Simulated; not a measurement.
# C: O on a C site

Aim: put O on a C site into a supercell of C, relax it, and see where its spin, its levels and any extra charge sit.

The COD entry's cell or inner coordinates are ideal or old and differ from later refinements, so a difference from it is no clean test against experiment.

Program: an electronic-structure code. Level of theory: DFT PBE, scalar-relativistic, plane waves, PAW. These are calculated values, not measurements.

### Step 1. Starting point

Symmetry: P6_3mc, No. 186, hexagonal system. The conventional cell has a = 2.470 Å, b = 2.470 Å, c = 6.790 Å, α = 90.00°, β = 90.00°, γ = 120.00°. C (site symmetry 3m) is surrounded by 3 C at 1.43 Å.

As a file:

```cif
data_structure
_symmetry_space_group_name_H-M 'P6_3mc'
_symmetry_Int_Tables_number 186
_cell_length_a 2.4700
_cell_length_b 2.4700
_cell_length_c 6.7900
_cell_angle_alpha 90.000
_cell_angle_beta 90.000
_cell_angle_gamma 120.000
_cell_volume 35.88
loop_
_atom_site_label
_atom_site_type_symbol
_atom_site_symmetry_multiplicity
_atom_site_Wyckoff_symbol
_atom_site_fract_x
_atom_site_fract_y
_atom_site_fract_z
_atom_site_occupancy
C1 C 2 a 0.00000 0.00000 0.00000 1
C2 C 2 b 0.66667 0.33333 0.99500 1
```

The runs take a perfect supercell of 48 atoms; the defect goes to fractional position (0.000, 0.000, 0.000).

### Step 2. The perfect supercell

File input.yaml:

```yaml
crystal:
  lattice:
    - [3.705, -2.139083, -6.79]
    - [3.705, -2.139083, 6.79]
    - [-7.41, -4.278165, 0.0]
  atoms:
    - { symbol: C, position: [0.0, 0.0, 0.0] }
    - { symbol: C, position: [0.5, 0.5, 0.0] }
    - { symbol: C, position: [0.666667, 0.666666, 0.833333] }
    - { symbol: C, position: [0.166667, 0.166666, 0.833333] }
    - { symbol: C, position: [0.333333, 0.333334, 0.666667] }
    - { symbol: C, position: [0.833333, 0.833334, 0.666667] }
    - { symbol: C, position: [0.0, 0.0, 0.5] }
    - { symbol: C, position: [0.5, 0.5, 0.5] }
    - { symbol: C, position: [0.666667, 0.666666, 0.333333] }
    - { symbol: C, position: [0.166667, 0.166666, 0.333333] }
    - { symbol: C, position: [0.333333, 0.333334, 0.166667] }
    - { symbol: C, position: [0.833333, 0.833334, 0.166667] }
    - { symbol: C, position: [0.75, 0.25, 0.0] }
    - { symbol: C, position: [0.25, 0.75, 0.0] }
    - { symbol: C, position: [0.416667, 0.916666, 0.833333] }
    - { symbol: C, position: [0.916667, 0.416666, 0.833333] }
    - { symbol: C, position: [0.083333, 0.583334, 0.666667] }
    - { symbol: C, position: [0.583333, 0.083334, 0.666667] }
    - { symbol: C, position: [0.75, 0.25, 0.5] }
    - { symbol: C, position: [0.25, 0.75, 0.5] }
    - { symbol: C, position: [0.416667, 0.916666, 0.333333] }
    - { symbol: C, position: [0.916667, 0.416666, 0.333333] }
    - { symbol: C, position: [0.083333, 0.583334, 0.166667] }
    - { symbol: C, position: [0.583333, 0.083334, 0.166667] }
    - { symbol: C, position: [0.164167, 0.169167, 0.0] }
    - { symbol: C, position: [0.664167, 0.669167, 0.0] }
    - { symbol: C, position: [0.830834, 0.835833, 0.833333] }
    - { symbol: C, position: [0.330834, 0.335833, 0.833333] }
    - { symbol: C, position: [0.4975, 0.502501, 0.666667] }
    - { symbol: C, position: [0.9975, 0.002501, 0.666667] }
    - { symbol: C, position: [0.164167, 0.169167, 0.5] }
    - { symbol: C, position: [0.664167, 0.669167, 0.5] }
    - { symbol: C, position: [0.830834, 0.835833, 0.333333] }
    - { symbol: C, position: [0.330834, 0.335833, 0.333333] }
    - { symbol: C, position: [0.4975, 0.502501, 0.166667] }
    - { symbol: C, position: [0.9975, 0.002501, 0.166667] }
    - { symbol: C, position: [0.580833, 0.085833, 0.0] }
    - { symbol: C, position: [0.080833, 0.585833, 0.0] }
    - { symbol: C, position: [0.2475, 0.752499, 0.833333] }
    - { symbol: C, position: [0.7475, 0.252499, 0.833333] }
    - { symbol: C, position: [0.914166, 0.419167, 0.666667] }
    - { symbol: C, position: [0.414166, 0.919167, 0.666667] }
    - { symbol: C, position: [0.580833, 0.085833, 0.5] }
    - { symbol: C, position: [0.080833, 0.585833, 0.5] }
    - { symbol: C, position: [0.2475, 0.752499, 0.333333] }
    - { symbol: C, position: [0.7475, 0.252499, 0.333333] }
    - { symbol: C, position: [0.914166, 0.419167, 0.166667] }
    - { symbol: C, position: [0.414166, 0.919167, 0.166667] }
basis:
  ecutwfc: 420
  fft_grid_basis: typed
kpoints:
  mp_grid: { grid: [2, 2, 2] }
hamiltonian:
  xc: pbe
  pseudopotentials: { kind: paw }
scf:
  occupations: { method: gaussian, width: 0.05 }
output:
  forces: true
  stress: false
  eigenvalues: true
  bader: false
  write_density: true
  volumetric_format: npy
```

Started as:

```bash
> dft run input.yaml --threads 4 --pin off --max-ram 10240MiB --backend cpu --events-out ev --progress --plain --runs-dir out
```

Standard output (excerpt; [...] marks lines left out):

```text
Warning: the atoms were moved onto the symmetric positions of the space group found under crystal.symmetry.tolerance 1.0e-5 (fractional; no operation is sought that the atoms, as they stand in a round, miss by more than twice it, and no atom is moved by as much as it), and the run uses [...]
Warning: RAYON_NUM_THREADS=4 ignored (pool sized by the plan → 4); use --threads N
[...]
Pseudopotentials: kind: paw
Pseudopotential: C, paw, valence charge 4, recommended cutoff 420 eV (normal), C.paw
Functional definition: PBE
[...]
Crystal: 48 atoms, lattice volume = 430.502 Å³
Basis set: ecut = 420 eV, 8441 PW (Γ), exchange–correlation on 108×108×120 points (8 copies of the dense FFT grid, shifted against one another)
Bands: 144, of which v1, the nominal top of the filled ones, is band 96 counted from 1 (95 counted from 0)
Symmetry: 48 space group operations
[...]
SCF iter   7: F=-12043.581444 eV  HF=-12043.581444 eV  |F-HF|=4.56e-9  |Δ(HF+E_count)|=   8.58e-8  Δρ=7.15e-7  dr2=1.50e-9  ethr=2.22e-11  ⟨swp⟩=1.2  Hψ=1757  notcnv=0
[...]
SCF converged after 7 iterations
Free energy (F): -12043.581444 eV
[...]
E sigma→0 (E₀):  -12043.561470 eV
Entropy (-TS):   -0.039948 eV (-0.832 meV/atom)
Fermi energy:    6.796822 eV
[...]
--- Forces (eV/Å), atoms counted from 1 ---
  atom   1  C      0.00067004    -0.00038685     0.56532421
  atom   2  C      0.00067004    -0.00038685     0.56532421
  atom   3  C      0.00067004    -0.00038685     0.56532421
  atom   4  C      0.00067004    -0.00038685     0.56532421
  atom   5  C      0.00067004    -0.00038685     0.56532421
  atom   6  C      0.00067004    -0.00038685     0.56532421
  atom   7  C      0.00067004    -0.00038685     0.56532421
  atom   8  C      0.00067004    -0.00038685     0.56532421
[...]
--- Band table (eV; the first three rows and the last of 5) ---
[...]
```

Run time: 7.5 s. Hardware: 4 threads of Arm Neoverse V1, shared host; peak memory 1.6 GiB.

### Step 3. Relaxing the defect cell


File input.yaml:

```yaml
crystal:
  lattice:
    - [3.705, -2.139083, -6.79]
    - [3.705, -2.139083, 6.79]
    - [-7.41, -4.278165, 0.0]
  atoms:
    - { symbol: O, position: [0.003708922, -0.0001130926, -0.0010161858], spin: 0.5 }
    - { symbol: C, position: [0.5, 0.5, 0.0] }
    - { symbol: C, position: [0.6738442344, 0.6692257911, 0.8422641074] }
    - { symbol: C, position: [0.1728420925, 0.1667179914, 0.8362507996] }
    - { symbol: C, position: [0.333333, 0.333334, 0.666667] }
    - { symbol: C, position: [0.8402281597, 0.8383462984, 0.6728958573] }
    - { symbol: C, position: [0.0, 0.0, 0.5] }
    - { symbol: C, position: [0.5, 0.5, 0.5] }
    - { symbol: C, position: [0.666667, 0.666666, 0.333333] }
    - { symbol: C, position: [0.1660617189, 0.1672894103, 0.3312372294] }
    - { symbol: C, position: [0.328449905, 0.3261365271, 0.1638068907] }
    - { symbol: C, position: [0.833955889, 0.83546277, 0.1694622997] }
    - { symbol: C, position: [0.75, 0.25, 0.0] }
    - { symbol: C, position: [0.25, 0.75, 0.0] }
    - { symbol: C, position: [0.416667, 0.916666, 0.833333] }
    - { symbol: C, position: [0.916667, 0.416666, 0.833333] }
    - { symbol: C, position: [0.083333, 0.583334, 0.666667] }
    - { symbol: C, position: [0.583333, 0.083334, 0.666667] }
    - { symbol: C, position: [0.75, 0.25, 0.5] }
    - { symbol: C, position: [0.25, 0.75, 0.5] }
    - { symbol: C, position: [0.416667, 0.916666, 0.333333] }
    - { symbol: C, position: [0.916667, 0.416666, 0.333333] }
    - { symbol: C, position: [0.083333, 0.583334, 0.166667] }
    - { symbol: C, position: [0.583333, 0.083334, 0.166667] }
    - { symbol: C, position: [0.1636239678, 0.1701257338, 0.0023685382], spin: 0.5 }
    - { symbol: C, position: [0.659767787, 0.6692974965, -0.0044015233] }
    - { symbol: C, position: [0.8348560692, 0.8320945368, 0.8230338839], spin: 0.5 }
    - { symbol: C, position: [0.330834, 0.335833, 0.833333] }
    - { symbol: C, position: [0.4975, 0.502501, 0.666667] }
    - { symbol: C, position: [0.9971967953, 0.0021069574, 0.6698237845] }
    - { symbol: C, position: [0.164167, 0.169167, 0.5] }
    - { symbol: C, position: [0.664167, 0.669167, 0.5] }
    - { symbol: C, position: [0.830834, 0.835833, 0.333333] }
    - { symbol: C, position: [0.3244025125, 0.337285138, 0.3335872208] }
    - { symbol: C, position: [0.4975, 0.502501, 0.166667] }
    - { symbol: C, position: [0.9878024395, -0.0027698514, 0.1663099974], spin: 0.5 }
    - { symbol: C, position: [0.580833, 0.085833, 0.0] }
    - { symbol: C, position: [0.080833, 0.585833, 0.0] }
    - { symbol: C, position: [0.2475, 0.752499, 0.833333] }
    - { symbol: C, position: [0.7475, 0.252499, 0.833333] }
    - { symbol: C, position: [0.914166, 0.419167, 0.666667] }
    - { symbol: C, position: [0.414166, 0.919167, 0.666667] }
    - { symbol: C, position: [0.580833, 0.085833, 0.5] }
    - { symbol: C, position: [0.080833, 0.585833, 0.5] }
    - { symbol: C, position: [0.2475, 0.752499, 0.333333] }
    - { symbol: C, position: [0.7475, 0.252499, 0.333333] }
    - { symbol: C, position: [0.914166, 0.419167, 0.166667] }
    - { symbol: C, position: [0.414166, 0.919167, 0.166667] }
magnetization:
  spin_polarized: true
basis:
  ecutwfc: 420
  fft_grid_basis: typed
kpoints:
  mp_grid: { grid: [2, 2, 2] }
hamiltonian:
  xc: pbe
  pseudopotentials: { kind: paw }
scf:
  occupations: { method: gaussian, width: 0.05 }
output:
  forces: true
  stress: false
  eigenvalues: false
  bader: false
  write_density: false
  volumetric_format: npy
  populations: true
relax:
  adjacent_minimum: "off"
  max_steps: 30
  f_tol: 0.05
```

Started as:

```bash
> dft run input.yaml --threads 4 --pin off --max-ram 10240MiB --backend cpu --events-out ev --progress --plain --runs-dir out
```

Standard output:

```text
settings of this run that can trade accuracy for cost: output.eigenvalues: false. Do not mix this run's numbers with those of runs without the same settings; the input reference describes each key
Warning: RAYON_NUM_THREADS=4 ignored (pool sized by the plan → 4); use --threads N
Engine: dft, aarch64-unknown-linux-gnu
[... 1 set-up line as earlier in the session ...]
Pseudopotential: O, paw, valence charge 6, recommended cutoff 420 eV (normal), O.paw
[... 2 set-up lines as earlier in the session ...]
  parameter kappa = 0.804
  parameter beta = 0.06672455060314922
  exchange = pbe_x(kappa = kappa, mu = beta*pi^2/3)
  correlation = pbe_c(beta = beta)
Crystal: 48 atoms, lattice volume = 430.502 Å³
Basis set: ecut = 420 eV, 8441 PW (Γ), exchange–correlation on 108×108×120 points (8 copies of the dense FFT grid, shifted against one another)
Bands: 146, of which v1, the nominal top of the filled ones, is band 97 counted from 1 (96 counted from 0)
Symmetry: 1 space group operations
Space group: P1 (ITA 1), of the structure as read, at distance tolerance 7.6e-5 Å
Magnetic group: BNS 1.1 (UNI 1), of the structure as read, at distance tolerance 7.6e-5 Å
k-points: 8
Non-local potential: O, projectors of the file, l = 0: 2, l = 1: 2, l = 2: 1
Non-local potential: C, projectors of the file, l = 0: 2, l = 1: 2, l = 2: 1
PAW form: soft (Blöchl's): semilocal exchange-correlation on the pseudo side does not see the compensation charge
PAW one-centre angular grid: O, 110 points (default); XC on 64 Gauss nodes
PAW one-centre angular grid: C, 110 points (default); XC on 64 Gauss nodes
Starting moments: Σ|m| = 2 μB on 4 of 48 sites
Initial wavefunctions: pseudopotential atomic-orbital guess
Functional: x = pbe(κ = 0.804, μ = 0.2195149727645171), c = pbe(β = 0.06672455060314922)
SCF iter   1: F=—  HF=-12387.462580 eV  |F-HF|=—  |Δ(HF+E_count)|=         —  Δρ=7.44e-2 (↑7.44e-2 ↓6.90e-2)  dr2=1.08e2  dr2_m=4.36e-1  M=0.000 μB ∫|m|=0.406 μB  β_m=0.30  ethr=3.10e-3  ⟨swp⟩=5.9  Hψ=10368  notcnv=0  defer=333
preconditioner: auto → Resta (q_TF=auto, 2.389 Å⁻¹)  ε∞=3.4  [insulator: Δε(μ)=0.575 eV  Ē_g=16.178 eV  σ=0.050 eV  W_gap=1.00  n_scr=94 (ndim 8)  ℏωp=24.9 eV  f_vac=0.000  D(μ)=0.00/eV (n_scr^D=0)  ε∞_Penn≈3.4]
spin=Collinear: Resta preconditioning applied to the charge; magnetization (m = ρ↑ − ρ↓) channel mixes plain (no charge-response kernel on spin).
SCF iter   2: F=—  HF=-12367.340819 eV  |F-HF|=—  |Δ(HF+E_count)|=    2.01e1  Δρ=4.62e-2 (↑4.60e-2 ↓4.62e-2)  dr2=3.64e1  dr2_m=1.98e-1  M=0.249 μB ∫|m|=0.445 μB  β_m=0.30  ethr=3.10e-3  ⟨swp⟩=2.9  Hψ=4330  notcnv=0  defer=712
preconditioner: auto → Kerker (q_TF=auto, 2.389 Å⁻¹)  [metal: Δε(μ)=0.019 eV  Ē_g=16.093 eV  σ=0.050 eV  W_gap=0.21  n_scr=94 (ndim 8)  ℏωp=24.9 eV  f_vac=0.000  D(μ)=5.33/eV (n_scr^D=18)]
spin=Collinear: Kerker preconditioning applied to the charge; magnetization (m = ρ↑ − ρ↓) channel mixes plain (no charge-response kernel on spin).
SCF iter   3: F=—  HF=-12357.047398 eV  |F-HF|=—  |Δ(HF+E_count)|=    1.03e1  Δρ=2.75e-2 (↑2.27e-2 ↓2.75e-2)  dr2=9.91e0  dr2_m=1.28e-1  M=0.073 μB ∫|m|=0.294 μB  β_m=0.30  ethr=3.10e-3  ⟨swp⟩=3.8  Hψ=4099  notcnv=0  defer=700
SCF iter   4: F=—  HF=-12354.586595 eV  |F-HF|=—  |Δ(HF+E_count)|=    2.46e0  Δρ=1.21e-2 (↑1.01e-2 ↓1.21e-2)  dr2=2.66e0  dr2_m=4.48e-2  M=0.421 μB ∫|m|=0.542 μB  β_m=0.30  ethr=3.10e-3  ⟨swp⟩=2.4  Hψ=3933  notcnv=0  defer=696
SCF iter   5: F=—  HF=-12353.875946 eV  |F-HF|=—  |Δ(HF+E_count)|=   7.11e-1  Δρ=5.71e-3 (↑5.03e-3 ↓5.71e-3)  dr2=5.54e-1  dr2_m=2.13e-2  M=0.654 μB ∫|m|=0.755 μB  β_m=0.30  ethr=1.37e-3  ⟨swp⟩=2.2  Hψ=3280  notcnv=0  defer=696
SCF iter   6: F=—  HF=-12353.933375 eV  |F-HF|=—  |Δ(HF+E_count)|=   5.74e-2  Δρ=3.98e-3 (↑2.86e-3 ↓3.98e-3)  dr2=2.88e-1  dr2_m=1.47e-2  M=0.427 μB ∫|m|=0.583 μB  β_m=0.30  ethr=2.85e-4  ⟨swp⟩=2.0  Hψ=3926  notcnv=0  defer=696
[... 126 lines left out ...]
    - { symbol: C, position: [0.7462773189594469, 0.24853536734921075, 0.49771911961626786] }
    - { symbol: C, position: [0.24627239036788878, 0.7485336474230024, 0.4977189713396185] }
    - { symbol: C, position: [0.41287804007567364, 0.9152796798427313, 0.33110902054406116] }
    - { symbol: C, position: [0.9129751238674536, 0.4151805517737518, 0.3311075065395862] }
    - { symbol: C, position: [0.07956235966577074, 0.5818977917634426, 0.16443182462011224] }
    - { symbol: C, position: [0.5795735149494277, 0.08188107769643646, 0.16442857437275507] }
    - { symbol: C, position: [0.17455270097622447, 0.17691924730069683, 0.0025072564630111704] }
    - { symbol: C, position: [0.666866907762359, 0.6693123602538011, 0.0024959727788911312] }
    - { symbol: C, position: [0.8281809110592132, 0.8305825102110961, 0.8293171179497275] }
    - { symbol: C, position: [0.33452022073656307, 0.33699160439477527, 0.8359422887249586] }
    - { symbol: C, position: [0.5015701049358047, 0.5040107135385247, 0.6692994783130928] }
    - { symbol: C, position: [1.0013190611246605, 0.0038031540464674163, 0.6680086200199736] }
    - { symbol: C, position: [0.16788939424136115, 0.17039477723497634, 0.5022833928948895] }
    - { symbol: C, position: [0.6680901889953027, 0.6706581749784616, 0.5027330772229518] }
    - { symbol: C, position: [0.8347033845780518, 0.8372905162974935, 0.3356954957452666] }
    - { symbol: C, position: [0.33582893790557544, 0.3382687166320931, 0.3369980613623596] }
    - { symbol: C, position: [0.5010676543547627, 0.5036139157490662, 0.16909666499966616] }
    - { symbol: C, position: [1.0013558390171011, 0.003782446248835891, 0.17565386316919135] }
    - { symbol: C, position: [0.5797080011950337, 0.0816014724751746, -0.0022763891573334694] }
    - { symbol: C, position: [0.07927220545158276, 0.5820487640642158, -0.0022709204176923348] }
    - { symbol: C, position: [0.24589802834611174, 0.7488187455208837, 0.8309984481940181] }
    - { symbol: C, position: [0.7464831657069332, 0.24823121070371754, 0.8309975438793159] }
    - { symbol: C, position: [0.9128359288907633, 0.4152357888676505, 0.6643472173100609] }
    - { symbol: C, position: [0.41296908927909903, 0.9150919324488634, 0.6643432700817407] }
    - { symbol: C, position: [0.5796420117529063, 0.08185708350042228, 0.49773204041538993] }
    - { symbol: C, position: [0.07957647875114293, 0.5819131546461179, 0.4977263104335463] }
    - { symbol: C, position: [0.24623937050052763, 0.7485909781732976, 0.33109917077138296] }
    - { symbol: C, position: [0.7463109331635301, 0.24852878656971913, 0.33109750210845657] }
    - { symbol: C, position: [0.913146047841926, 0.4150121545947947, 0.16444882368126854] }
    - { symbol: C, position: [0.4126615853282096, 0.9155004351995688, 0.16444705121284192] }
--- Löwdin populations: 48 sites ---
  site symbol       q [e]    m [muB]
     0      O      6.0129     0.0581
     1      C      3.9537    -0.0172
     2      C      3.9766    -0.0171
     3      C      3.9769    -0.0179
     4      C      3.9623    -0.0129
     5      C      3.9765    -0.0171
     6      C      3.9534    -0.0171
     7      C      3.9532    -0.0168
     8      C      3.9622    -0.0129
     9      C      3.9768    -0.0179
    10      C      3.9769    -0.0178
    11      C      3.9769    -0.0180
    12      C      3.9760     0.0644
    13      C      3.9759     0.0644
    14      C      3.9686     0.0484
    15      C      3.9686     0.0484
    16      C      3.9663     0.0457
    17      C      3.9663     0.0457
    18      C      3.9655     0.0617
    19      C      3.9655     0.0617
    20      C      3.9665     0.0457
    21      C      3.9665     0.0457
    22      C      3.9688     0.0484
    23      C      3.9688     0.0484
    24      C      3.8315     0.1003
    25      C      3.9948     0.0741
    26      C      3.8334     0.0935
    27      C      3.9750     0.0263
    28      C      3.9747     0.0263
    29      C      3.9946     0.0737
    30      C      3.9743     0.0275
    31      C      3.9747     0.0260
    32      C      3.9749     0.0262
    33      C      3.9947     0.0740
    34      C      3.9745     0.0278
    35      C      3.8314     0.1009
    36      C      3.9771    -0.0641
    37      C      3.9771    -0.0641
    38      C      3.9763    -0.0640
    39      C      3.9763    -0.0640
    40      C      3.9724    -0.0637
    41      C      3.9724    -0.0637
    42      C      3.9716    -0.0638
    43      C      3.9716    -0.0638
    44      C      3.9724    -0.0639
    45      C      3.9724    -0.0639
    46      C      3.9767    -0.0637
    47      C      3.9768    -0.0637
  spilling = 0.008746 (of n_electrons = 194.000000)
settings of this run that can trade accuracy for cost: output.eigenvalues: false. Do not mix this run's numbers with those of runs without the same settings; the input reference describes each key
```

Wall time 1.7 min (4 threads of Arm Neoverse V1, shared host); peak memory 2 GiB.

```tsv
step	energy from step 1 (eV)	largest force component (eV/Å)
1	0.000	6.023
2	-0.967	2.624
3	-1.209	0.157
4	-1.212	0.018
```

(Part 1 of 4 ends here.)
